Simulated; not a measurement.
# CrSi8Mo3: further runs on a relaxed guess, part 2 of 4

This session takes a relaxed cell of CrSi8Mo3 and sets out to compute bands, density of states and charges, tighten the relaxation, test it by its phonons and see how the gap depends on the functional.

DFT PBE, scalar-relativistic, plane waves, PAW.

**3. A stricter relaxation, on the response runs' mesh and smearing**

Input file input.yaml:

```yaml
crystal:
  lattice:
    - [4.5096725365, 0.0, 0.0]
    - [0.0, 4.5096725365, 0.0]
    - [0.0, 0.0, 7.7968970202]
  atoms:
    - { symbol: Cr, position: [0.0, 0.0, 0.0] }
    - { symbol: Si, position: [0.0, 0.0, 0.6702970005] }
    - { symbol: Si, position: [0.0, 0.5, 0.1615475058] }
    - { symbol: Si, position: [0.5, 0.0, 0.1615475058] }
    - { symbol: Si, position: [0.5, 0.5, 0.6657772631] }
    - { symbol: Si, position: [0.0, 0.0, 0.3297029995] }
    - { symbol: Si, position: [0.0, 0.5, 0.8384524942] }
    - { symbol: Si, position: [0.5, 0.0, 0.8384524942] }
    - { symbol: Si, position: [0.5, 0.5, 0.3342227369] }
    - { symbol: Mo, position: [0.0, 0.5, 0.5] }
    - { symbol: Mo, position: [0.5, 0.0, 0.5] }
    - { symbol: Mo, position: [0.5, 0.5, 0.0] }
basis:
  ecutwfc: 420
kpoints:
  mp_grid: { grid: [8, 8, 6] }
hamiltonian:
  xc: pbe
scf:
  occupations: { method: fermi_dirac, width: 0.15 }
output:
  forces: true
  stress: true
  eigenvalues: true
relax:
  adjacent_minimum: "off"
  f_tol: 0.001
  max_steps: 60
  cell: { stress_tol: 0.01 }
```

On the command line:

```console
$ dft run input.yaml --threads 1 --pin off --max-ram 2560MiB --backend cpu --events-out ev --progress --plain --runs-dir out
```

Log:

```text
Warning: RAYON_NUM_THREADS=1 ignored (pool sized by the plan → 1); use --threads N
band count auto-derived: 57 (N_el = 88.0; filled up to band 44; 56 by the electrons, moments and atoms)
Engine: dft, x86_64-unknown-linux-gnu
Pseudopotentials: kind: paw
Pseudopotential: Cr, paw, valence charge 14, recommended cutoff 420 eV (normal), Cr.paw
Pseudopotential: Si, paw, valence charge 4, recommended cutoff 420 eV (normal), Si.paw
Pseudopotential: Mo, paw, valence charge 14, recommended cutoff 420 eV (normal), Mo.paw
Functional definition: PBE
  parameter kappa = 0.804
  parameter beta = 0.06672455060314922
  exchange = pbe_x(kappa = kappa, mu = beta*pi^2/3)
  correlation = pbe_c(beta = beta)
Crystal: 12 atoms, lattice volume = 158.567 Å³
Basis set: ecut = 420 eV, 3083 PW (Γ), exchange–correlation on 64×64×108 points (8 copies of the dense FFT grid, shifted against one another)
Bands: 57, of which v1, the nominal top of the filled ones, is band 44 counted from 1 (43 counted from 0)
Symmetry: 16 space group operations
Space group: P4/mmm (ITA 123), of the structure as read, at distance tolerance 5.4e-5 Å
k-points: 60 of 384
Non-local potential: Cr, projectors of the file, l = 0: 3, l = 1: 2, l = 2: 3, l = 3: 1
Non-local potential: Si, projectors of the file, l = 0: 2, l = 1: 2, l = 2: 2
Non-local potential: Mo, projectors of the file, l = 0: 3, l = 1: 2, l = 2: 2, l = 3: 1
PAW form: soft (Blöchl's): semilocal exchange-correlation on the pseudo side does not see the compensation charge
PAW one-centre angular grid: Cr, 590 points (default); XC on 64 Gauss nodes
PAW one-centre angular grid: Si, 110 points (default); XC on 64 Gauss nodes
PAW one-centre angular grid: Mo, 590 points (default); XC on 64 Gauss nodes
Initial density: superposition of atomic densities (neutral atoms: chi_scale 0, normalization atom), corrected by the library's trained network
Initial wavefunctions: pseudopotential atomic-orbital guess
Functional: x = pbe(κ = 0.804, μ = 0.2195149727645171), c = pbe(β = 0.06672455060314922)
SCF iter   1: F=—  HF=-23337.695632 eV  |F-HF|=—  |Δ(HF+E_count)|=         —  Δρ=6.88e-3  dr2=1.17e-1  ethr=1.77e-3  ⟨swp⟩=7.3  Hψ=14215  notcnv=0
preconditioner: auto → Kerker (q_TF=auto, 2.473 Å⁻¹)  [metal: Δε(μ)=0.017 eV  Ē_g=7.037 eV  σ=0.150 eV  W_gap=0.03  n_scr=38 (ndim 8)  ℏωp=22.1 eV  f_vac=0.000  D(μ)=1.70/eV (n_scr^D=2)]
SCF iter   2: F=—  HF=-23337.688861 eV  |F-HF|=—  |Δ(HF+E_count)|=   6.77e-3  Δρ=2.92e-3  dr2=2.39e-2  ethr=1.33e-4  ⟨swp⟩=1.0  Hψ=3961  notcnv=0
SCF iter   3: F=—  HF=-23337.686010 eV  |F-HF|=—  |Δ(HF+E_count)|=   2.85e-3  Δρ=8.95e-4  dr2=2.02e-3  ethr=2.72e-5  ⟨swp⟩=2.2  Hψ=4384  notcnv=0
SCF iter   4: F=—  HF=-23337.685771 eV  |F-HF|=—  |Δ(HF+E_count)|=   2.39e-4  Δρ=1.73e-4  dr2=7.93e-5  ethr=2.30e-6  ⟨swp⟩=1.7  Hψ=3897  notcnv=0
SCF iter   5: F=—  HF=-23337.685753 eV  |F-HF|=—  |Δ(HF+E_count)|=   1.81e-5  Δρ=3.96e-5  dr2=2.23e-6  ethr=9.01e-8  ⟨swp⟩=2.2  Hψ=4892  notcnv=0
SCF iter   6: F=-23337.685752 eV  HF=-23337.685753 eV  |F-HF|=6.67e-8  |Δ(HF+E_count)|=   1.38e-7  Δρ=9.01e-6  dr2=9.20e-8  ethr=1.14e-10  ⟨swp⟩=5.5  Hψ=15684  notcnv=0
SCF 1 converged in 6 iterations: F = -23337.685752 eV  dr2 = 9.20e-8
relax step   1: F+E_penalty+E_count = -23337.68575244 eV  Δ(F+E_penalty+E_count) = +0.000e0 eV  max|allowed force component| = 4.175e-2 eV/Å  Δτ_max = 0.0000 Å  P = +0.166 GPa  Ω = 158.567 Å³  (6 SCF iters, dr2 threshold 1.00e-7 eV, accepted)
Crystal: 12 atoms, lattice volume = 158.681 Å³
Initial density: handed on by an earlier stage of this run
Initial wavefunctions: those handed on with the density
iter 1 solved again at ethr=6.33e-8 eV; its pass at ethr=3.10e-3 eV (dr2=5.57e-5 eV) is discarded
SCF iter   1: F=—  HF=-23337.686035 eV  |F-HF|=—  |Δ(HF+E_count)|=         —  Δρ=1.83e-4  dr2=6.20e-5  ethr=6.33e-8  ⟨swp⟩=2.4  Hψ=14503  notcnv=0
preconditioner: auto → Kerker (q_TF=auto, 2.473 Å⁻¹)  [metal: Δε(μ)=0.020 eV  Ē_g=7.029 eV  σ=0.150 eV  W_gap=0.03  n_scr=38 (ndim 8)  ℏωp=22.1 eV  f_vac=0.000  D(μ)=1.69/eV (n_scr^D=2)]
SCF iter   2: F=—  HF=-23337.686024 eV  |F-HF|=—  |Δ(HF+E_count)|=   1.16e-5  Δρ=8.83e-5  dr2=1.53e-5  ethr=6.33e-8  ⟨swp⟩=1.1  Hψ=3428  notcnv=0
SCF iter   3: F=—  HF=-23337.686021 eV  |F-HF|=—  |Δ(HF+E_count)|=   2.65e-6  Δρ=1.89e-5  dr2=8.61e-7  ethr=1.74e-8  ⟨swp⟩=1.0  Hψ=3422  notcnv=0
iter 4 did not close the SCF: its close was put off for the readings that it lacked (scf_convergence_deferred on its scf_iter line)
SCF iter   4: F=-23337.686021 eV  HF=-23337.686021 eV  |F-HF|=4.19e-8  |Δ(HF+E_count)|=   1.53e-7  Δρ=4.94e-6  dr2=5.04e-8  ethr=9.78e-10  ⟨swp⟩=2.0  Hψ=3798  notcnv=0
iter 5 did not close the SCF: its close was put off for the readings that it lacked (scf_convergence_deferred on its scf_iter line)
SCF iter   5: F=-23337.686021 eV  HF=-23337.686021 eV  |F-HF|=3.07e-9  |Δ(HF+E_count)|=   8.62e-9  Δρ=1.37e-6  dr2=3.85e-9  ethr=5.72e-11  ⟨swp⟩=2.0  Hψ=6039  notcnv=0
SCF iter   6: F=-23337.686021 eV  HF=-23337.686021 eV  |F-HF|=7.13e-10  |Δ(HF+E_count)|=  5.24e-10  Δρ=4.91e-7  dr2=7.84e-10  ethr=4.38e-12  ⟨swp⟩=1.1  Hψ=9638  notcnv=0
SCF 2 converged in 6 iterations: F = -23337.686021 eV  dr2 = 7.84e-10
relax step   2: F+E_penalty+E_count = -23337.68602089 eV  Δ(F+E_penalty+E_count) = -2.685e-4 eV  max|allowed force component| = 9.715e-3 eV/Å  Δτ_max = 0.0019 Å  P = -0.018 GPa  Ω = 158.681 Å³  energy of the carried Pulay correction = -2.894e-5 eV  (6 SCF iters, dr2 threshold 3.51e-7 eV, accepted)
Crystal: 12 atoms, lattice volume = 158.676 Å³
iter 1 solved again at ethr=1.13e-8 eV; its pass at ethr=3.10e-3 eV (dr2=9.96e-6 eV) is discarded
SCF iter   1: F=—  HF=-23337.686048 eV  |F-HF|=—  |Δ(HF+E_count)|=         —  Δρ=5.71e-5  dr2=1.09e-5  ethr=1.13e-8  ⟨swp⟩=2.0  Hψ=14322  notcnv=0
preconditioner: auto → Kerker (q_TF=auto, 2.473 Å⁻¹)  [metal: Δε(μ)=0.019 eV  Ē_g=7.029 eV  σ=0.150 eV  W_gap=0.03  n_scr=38 (ndim 8)  ℏωp=22.1 eV  f_vac=0.000  D(μ)=1.69/eV (n_scr^D=2)]
SCF iter   2: F=—  HF=-23337.686042 eV  |F-HF|=—  |Δ(HF+E_count)|=   6.63e-6  Δρ=2.71e-5  dr2=3.11e-6  ethr=1.13e-8  ⟨swp⟩=1.0  Hψ=3420  notcnv=0
SCF iter   3: F=—  HF=-23337.686041 eV  |F-HF|=—  |Δ(HF+E_count)|=   6.35e-7  Δρ=8.72e-6  dr2=2.91e-7  ethr=3.53e-9  ⟨swp⟩=2.2  Hψ=4910  notcnv=0
iter 4 did not close the SCF: its close was put off for the readings that it lacked (scf_convergence_deferred on its scf_iter line)
SCF iter   4: F=-23337.686041 eV  HF=-23337.686041 eV  |F-HF|=3.55e-9  |Δ(HF+E_count)|=   3.98e-8  Δρ=1.73e-6  dr2=5.80e-9  ethr=3.31e-10  ⟨swp⟩=2.3  Hψ=4687  notcnv=0
iter 5 did not close the SCF: its close was put off for the readings that it lacked (scf_convergence_deferred on its scf_iter line)
SCF iter   5: F=-23337.686041 eV  HF=-23337.686041 eV  |F-HF|=4.77e-10  |Δ(HF+E_count)|=  8.80e-10  Δρ=3.85e-7  dr2=5.75e-10  ethr=6.59e-12  ⟨swp⟩=2.1  Hψ=4983  notcnv=0
SCF iter   6: F=-23337.686041 eV  HF=-23337.686041 eV  |F-HF|=7.28e-11  |Δ(HF+E_count)|=  5.46e-11  Δρ=1.26e-7  dr2=8.93e-11  ethr=1.00e-12  ⟨swp⟩=2.0  Hψ=8129  notcnv=0
SCF 3 converged in 6 iterations: F = -23337.686041 eV  dr2 = 8.93e-11
relax step   3: F+E_penalty+E_count = -23337.68604108 eV  Δ(F+E_penalty+E_count) = -2.019e-5 eV  max|allowed force component| = 1.724e-3 eV/Å  Δτ_max = 0.0004 Å  P = -0.010 GPa  Ω = 158.676 Å³  energy of the carried Pulay correction = -2.748e-5 eV  (6 SCF iters, dr2 threshold 1.26e-8 eV, accepted)
Crystal: 12 atoms, lattice volume = 158.667 Å³
iter 1 solved again at ethr=4.73e-10 eV; its pass at ethr=3.10e-3 eV (dr2=4.16e-7 eV) is discarded
SCF iter   1: F=—  HF=-23337.686050 eV  |F-HF|=—  |Δ(HF+E_count)|=         —  Δρ=1.35e-5  dr2=4.94e-7  ethr=4.73e-10  ⟨swp⟩=3.0  Hψ=14360  notcnv=0
SCF iter   2: F=—  HF=-23337.686044 eV  |F-HF|=—  |Δ(HF+E_count)|=   5.84e-6  Δρ=5.33e-6  dr2=9.61e-8  ethr=4.73e-10  ⟨swp⟩=2.0  Hψ=5114  notcnv=0
SCF iter   3: F=—  HF=-23337.686044 eV  |F-HF|=—  |Δ(HF+E_count)|=   2.21e-8  Δρ=1.78e-6  dr2=1.04e-8  ethr=1.09e-10  ⟨swp⟩=2.5  Hψ=4838  notcnv=0
iter 4 did not close the SCF: its close was put off for the readings that it lacked (scf_convergence_deferred on its scf_iter line)
SCF iter   4: F=-23337.686044 eV  HF=-23337.686044 eV  |F-HF|=6.55e-11  |Δ(HF+E_count)|=   2.46e-9  Δρ=4.02e-7  dr2=1.92e-10  ethr=1.18e-11  ⟨swp⟩=2.0  Hψ=4830  notcnv=0
iter 5 did not close the SCF: its close was put off for the readings that it lacked (scf_convergence_deferred on its scf_iter line)
SCF iter   5: F=-23337.686044 eV  HF=-23337.686044 eV  |F-HF|=3.64e-12  |Δ(HF+E_count)|=    0.00e0  Δρ=1.06e-7  dr2=1.76e-11  ethr=1.00e-12  ⟨swp⟩=1.0  Hψ=3421  notcnv=0
SCF iter   6: F=-23337.686044 eV  HF=-23337.686044 eV  |F-HF|=0.00e0  |Δ(HF+E_count)|=    0.00e0  Δρ=2.61e-8  dr2=1.03e-12  ethr=1.00e-12  ⟨swp⟩=2.0  Hψ=8603  notcnv=0
SCF 4 converged in 6 iterations: F = -23337.686044 eV  dr2 = 1.03e-12
relax step   4: F+E_penalty+E_count = -23337.68604412 eV  Δ(F+E_penalty+E_count) = -3.043e-6 eV  max|allowed force component| = 2.035e-4 eV/Å  Δτ_max = 0.0001 Å  P = +0.001 GPa  Ω = 158.667 Å³  energy of the carried Pulay correction = -2.523e-5 eV  (6 SCF iters, dr2 threshold 5.52e-10 eV, accepted)
Initial wavefunctions: pseudopotential atomic-orbital guess (no wavefunctions were taken with the density)
iter 1 solved again at ethr=1.77e-6 eV; its pass at ethr=3.10e-3 eV (dr2=1.55e-3 eV) is discarded
SCF iter   1: F=—  HF=-23337.686061 eV  |F-HF|=—  |Δ(HF+E_count)|=         —  Δρ=3.26e-6  dr2=1.11e-8  ethr=1.77e-6  ⟨swp⟩=3.0  Hψ=22046  notcnv=0
eigensolver tolerance schedule: the retry pair's looser diagonalisation over-reported the residual by 140478.40 of it (diagonalisation noise at an unbounded share of the residual, at the tolerance the schedule requests for it); recorded, not acted on — ethr = c·dr2/N_el stays at c = 1.0e-1
preconditioner: auto → Kerker (q_TF=auto, 2.473 Å⁻¹)  [metal: Δε(μ)=0.020 eV  Ē_g=7.030 eV  σ=0.150 eV  W_gap=0.03  n_scr=38 (ndim 8)  ℏωp=22.1 eV  f_vac=0.000  D(μ)=1.69/eV (n_scr^D=2)]
SCF iter   2: F=—  HF=-23337.686064 eV  |F-HF|=—  |Δ(HF+E_count)|=   2.62e-6  Δρ=1.48e-6  dr2=2.22e-9  ethr=1.26e-11  ⟨swp⟩=3.2  Hψ=8720  notcnv=0
SCF iter   3: F=—  HF=-23337.686064 eV  |F-HF|=—  |Δ(HF+E_count)|=  1.75e-10  Δρ=9.98e-7  dr2=9.10e-10  ethr=2.52e-12  ⟨swp⟩=1.0  Hψ=3420  notcnv=0
SCF iter   4: F=—  HF=-23337.686064 eV  |F-HF|=—  |Δ(HF+E_count)|=  1.89e-10  Δρ=2.80e-7  dr2=8.36e-11  ethr=1.03e-12  ⟨swp⟩=1.8  Hψ=4271  notcnv=0
SCF iter   5: F=—  HF=-23337.686064 eV  |F-HF|=—  |Δ(HF+E_count)|=  1.46e-11  Δρ=1.10e-7  dr2=1.46e-11  ethr=1.00e-12  ⟨swp⟩=1.0  Hψ=3420  notcnv=0
SCF iter   6: F=—  HF=-23337.686064 eV  |F-HF|=—  |Δ(HF+E_count)|=  3.64e-12  Δρ=7.49e-8  dr2=6.54e-12  ethr=1.00e-12  ⟨swp⟩=1.0  Hψ=3420  notcnv=0
iter 7 did not close the SCF: its close was put off for the readings that it lacked (scf_convergence_deferred on its scf_iter line)
SCF iter   7: F=-23337.686064 eV  HF=-23337.686064 eV  |F-HF|=7.28e-12  |Δ(HF+E_count)|=  3.64e-12  Δρ=4.20e-8  dr2=1.98e-12  ethr=1.00e-12  ⟨swp⟩=1.0  Hψ=3420  notcnv=0
iter 8 did not close the SCF: its close was put off for the readings that it lacked (scf_convergence_deferred on its scf_iter line)
SCF iter   8: F=-23337.686064 eV  HF=-23337.686064 eV  |F-HF|=0.00e0  |Δ(HF+E_count)|=  3.64e-12  Δρ=1.83e-8  dr2=3.85e-13  ethr=1.00e-12  ⟨swp⟩=1.0  Hψ=3420  notcnv=0
iter 9 did not close the SCF: its close was put off for the readings that it lacked (scf_convergence_deferred on its scf_iter line)
SCF iter   9: F=-23337.686064 eV  HF=-23337.686064 eV  |F-HF|=7.28e-12  |Δ(HF+E_count)|=    0.00e0  Δρ=6.70e-9  dr2=5.33e-14  ethr=1.00e-12  ⟨swp⟩=1.0  Hψ=3420  notcnv=0
iter 10 did not close the SCF: its close was put off for the readings that it lacked (scf_convergence_deferred on its scf_iter line)
SCF iter  10: F=-23337.686064 eV  HF=-23337.686064 eV  |F-HF|=3.64e-12  |Δ(HF+E_count)|=  3.64e-12  Δρ=3.28e-10  dr2=1.69e-16  ethr=1.00e-12  ⟨swp⟩=1.0  Hψ=3420  notcnv=0
SCF iter  11: F=-23337.686064 eV  HF=-23337.686064 eV  |F-HF|=3.64e-12  |Δ(HF+E_count)|=  3.64e-12  Δρ=1.55e-10  dr2=5.61e-17  ethr=1.00e-12  ⟨swp⟩=2.6  Hψ=7829  notcnv=0
SCF 5 converged in 11 iterations: F = -23337.686064 eV  dr2 = 5.61e-17
relax step   5: F+E_penalty+E_count = -23337.68606405 eV  Δ(F+E_penalty+E_count) = -1.993e-5 eV  max|allowed force component| = 2.026e-4 eV/Å  Δτ_max = 0.0000 Å  P = +0.001 GPa  Ω = 158.667 Å³  stress off target by 2.31e-3 GPa  SCF on the basis re-selected at this cell (its energy is not comparable with the rows above)  (11 SCF iters)
basis re-selected at this cell: Δ(F+E_penalty+E_count) = -1.993e-5 eV, ΔP = +0.000 GPa vs the last step (what re-selecting the basis moved, of the pressure what is left beyond the Pulay correction that the steps carried, after the strain that the cell walked since its last selection, with what the two solves' SCF thresholds leave and, on support functions, any second-order correction that the steps lacked; it is no measure of the basis error at this ecutwfc). This SCF's stress stands 2.31e-3 GPa from its target on what of the cell is left free (relax.cell.stress_tol is 1.00e-2 GPa) and its largest allowed force component is 2.03e-4 eV/Å (relax.f_tol is 1.00e-3 eV/Å): within both
SCF converged after 11 iterations
Free energy (F): -23337.686064 eV
Harris-Foulkes:  -23337.686064 eV  (|F-HF|=3.64e-12)
Internal energy: -23337.546424 eV  (E = F + TS)
E sigma→0 (E₀):  -23337.616244 eV
Entropy (-TS):   -0.139640 eV (-11.637 meV/atom)
Fermi energy:    15.512943 eV
--- Per-component energies (eV) ---
  E_band       = -291.233774
  E_kinetic    = 2024.744818
  E_local      = -5252.243142  (includes V_loc(G=0)·N_el)
  E_nonlocal   = 706.396238
  E_hartree    = 2092.430549
  E_xc         = -1148.979107
  E_vxc        = -1262.954262  (∫ρ·V_xc dr)
  E_paw        = -14901.156170  (= ΣΔE_a)
  E_vpaw       = -692.039055  (= ΣTr[D̂ρ^β])
  E_aug_tail   = 0.000531  (compensation charges beyond the density's cutoff)
  E_ewald      = -6858.740142
  E_smearing   = -0.139640  (= −TS)
  E_closure    = -0.000000  (closes the sum)
  Σ components = -23337.686064   (vs F -23337.686064, Δ=0.00e0)
--- Forces (eV/Å), atoms counted from 1 ---
  atom   1  Cr     0.00000000    -0.00000000     0.00000000
  atom   2  Si     0.00000000     0.00000000     0.00020262
  atom   3  Si     0.00000000     0.00000000    -0.00008696
  atom   4  Si     0.00000000     0.00000000    -0.00008696
  atom   5  Si     0.00000000     0.00000000     0.00005819
  atom   6  Si     0.00000000     0.00000000    -0.00020262
  atom   7  Si     0.00000000     0.00000000     0.00008696
  atom   8  Si     0.00000000     0.00000000     0.00008696
  atom   9  Si     0.00000000     0.00000000    -0.00005819
  atom  10  Mo     0.00000000     0.00000000     0.00000000
  atom  11  Mo     0.00000000    -0.00000000     0.00000000
  atom  12  Mo     0.00000000     0.00000000     0.00000000
  max |Σ_I F_I| component: 1.04e-17 eV/Å
--- Stress (GPa, compression-positive) ---
        0.002309       0.000000       0.000000
        0.000000       0.002309       0.000000
        0.000000       0.000000      -0.000895
  P = ⅓ Tr σ = 0.0012 GPa (0.012 kbar)
--- Band table (eV; the first three rows and the last of 60) ---
  k-point 0: bands = ["-56.0051", "-45.1888", "-45.1719", "-45.1513", "-27.4225", "-27.4225", "-27.3149", "-19.4717", "-19.4717", "-19.3901", "-19.3901", "-19.3652", "-19.3196", "-19.3011", "-19.2486", "-19.2486", "2.0394", "3.8872", "5.4120", "6.5104", "6.6247", "8.9911", "8.9911", "9.2900", "9.7713", "9.7713", "10.2739", "10.4463", "11.2023", "11.2658", "12.1294", "12.1683", "12.6238", "12.6238", "12.9000", "13.1713", "13.1713", "13.5059", "14.0771", "14.0771", "15.0120", "15.0120", "15.0877", "15.0877", "15.6295", "16.0502", "16.9097", "17.2896", "17.9064", "18.2294", "18.3121", "18.3121", "18.3188", "18.7891", "18.8368", "19.0107", "19.0107"]
  k-point 1: bands = ["-56.0051", "-45.1888", "-45.1719", "-45.1513", "-27.4225", "-27.4225", "-27.3149", "-19.4717", "-19.4717", "-19.3901", "-19.3901", "-19.3648", "-19.3200", "-19.3012", "-19.2486", "-19.2486", "2.1119", "3.6120", "5.7632", "6.5346", "6.6495", "8.9353", "9.0256", "9.0256", "9.7123", "9.7123", "10.0052", "10.0422", "11.6361", "11.7369", "12.1846", "12.4764", "12.7221", "12.7221", "12.8742", "13.1986", "13.1986", "13.5425", "14.0192", "14.0192", "14.4941", "14.4941", "15.6311", "15.6704", "15.6704", "16.0484", "16.8661", "16.9080", "17.5236", "17.9064", "18.1296", "18.3220", "18.3220", "18.4242", "18.7258", "18.7258", "18.9699"]
  k-point 2: bands = ["-56.0051", "-45.1888", "-45.1719", "-45.1513", "-27.4225", "-27.4225", "-27.3149", "-19.4717", "-19.4717", "-19.3902", "-19.3902", "-19.3638", "-19.3210", "-19.3012", "-19.2486", "-19.2486", "2.3255", "3.1245", "6.4155", "6.6489", "6.7024", "8.1958", "9.1164", "9.1164", "9.5749", "9.5749", "9.6076", "9.6314", "12.2209", "12.2932", "12.5047", "12.8192", "12.9674", "12.9674", "13.0899", "13.2793", "13.2793", "13.6032", "13.8450", "13.8450", "14.0538", "14.0538", "15.6346", "16.0447", "16.1061", "16.3481", "16.3481", "16.5527", "16.9049", "17.5795", "17.8047", "17.8047", "17.9064", "18.3513", "18.5633", "18.8439", "18.8439"]
  k-point 59: bands = ["-56.0051", "-45.1716", "-45.1698", "-45.1698", "-27.4237", "-27.4237", "-27.3146", "-19.5205", "-19.5046", "-19.3987", "-19.3987", "-19.3300", "-19.3300", "-19.3191", "-19.2293", "-19.2167", "5.7959", "5.7959", "5.9299", "5.9486", "6.0259", "6.0324", "6.0838", "6.0838", "10.4238", "10.7891", "10.7891", "10.8850", "10.9024", "10.9024", "10.9642", "11.0691", "12.8221", "13.0090", "13.0090", "13.0405", "13.1862", "13.1862", "13.4746", "13.6561", "15.0384", "15.0596", "15.0596", "15.0827", "16.7224", "17.1824", "17.8079", "17.8079", "18.6589", "18.6589", "18.7198", "18.9273", "18.9812", "18.9812", "19.2306", "19.5321", "19.8096"]
--- Relaxed structure (4 steps of the walk, 4 accepted, 1 SCFs on fresh bases) ---
  F+E_penalty+E_count = -23337.68606405 eV   max|allowed force component| = 2.026e-4 eV/Å   (the final SCF, on the basis selected at the relaxed cell)
  cell:  # Å, volume = 158.6667 Å³
    - [4.509513094261542, -5.014545508665157e-36, 0.0]
    - [-5.014545508665157e-36, 4.509513094261542, 0.0]
    - [0.0, 0.0, 7.802369389559698]
  atoms:
    - { symbol: Cr, position: [3.0062866138847676e-37, 1.3684686175920548e-37, -7.821877349964696e-21] }
    - { symbol: Si, position: [-1.164284411157685e-37, 9.514115150878095e-38, 0.6704630409289979] }
    - { symbol: Si, position: [-3.301702061491951e-38, 0.5, 0.16169755533496188] }
    - { symbol: Si, position: [0.5, 1.1729731007931847e-38, 0.16169755533496188] }
    - { symbol: Si, position: [0.5, 0.5, 0.6660588132677322] }
    - { symbol: Si, position: [-9.557558599055625e-38, -7.168168949291715e-38, 0.329536959071002] }
    - { symbol: Si, position: [-2.8325128211746648e-37, 0.5, 0.8383024446650383] }
    - { symbol: Si, position: [0.5, 5.343544125835631e-38, 0.8383024446650383] }
    - { symbol: Si, position: [0.5, 0.5, 0.3339411867322678] }
    - { symbol: Mo, position: [5.300100677658115e-37, 0.5, 0.5] }
    - { symbol: Mo, position: [0.5, -2.9975979242492703e-38, 0.5] }
    - { symbol: Mo, position: [0.5, 0.5, -7.821877349964696e-21] }
```

It took 2.8 min on 1 thread of Intel Xeon Platinum 8488C (Sapphire Rapids), shared host; peak memory 0.76 GiB.

The steps of the relaxation:

| step | energy from step 1 (eV/cell) | largest force component (eV/Å) | pressure (GPa) | volume (Å³) |
| --- | --- | --- | --- | --- |
| 1 | 0.0000 | 0.0417 | 0.17 | 158.57 |
| 2 | -0.0003 | 0.0097 | -0.02 | 158.68 |
| 3 | -0.0003 | 0.0017 | -0.01 | 158.68 |
| 4 | -0.0003 | 0.0002 | 0.00 | 158.67 |
| 5 | -0.0003 | 0.0002 | 0.00 | 158.67 |

Step 1 is the start. Step 5 repeats the geometry before it on a plane-wave basis chosen anew for that cell, so its energy need not be comparable with the rows above.

|  | before | after | change |
| --- | --- | --- | --- |
| a (Å) | 4.510 | 4.510 | 0.0 % |
| b (Å) | 4.510 | 4.510 | 0.0 % |
| c (Å) | 7.797 | 7.802 | +0.1 % |
| volume (Å³/atom) | 13.21 | 13.22 | +0.1 % |
| shortest distance (Å) | 2.519 | 2.523 | +0.2 % |
| space group (0.01 Å) | P4/mmm | P4/mmm | same |

Forces and stress were held to the start's 16 operations: a distortion of lower symmetry was not tested.

[end of part 2 of 4]
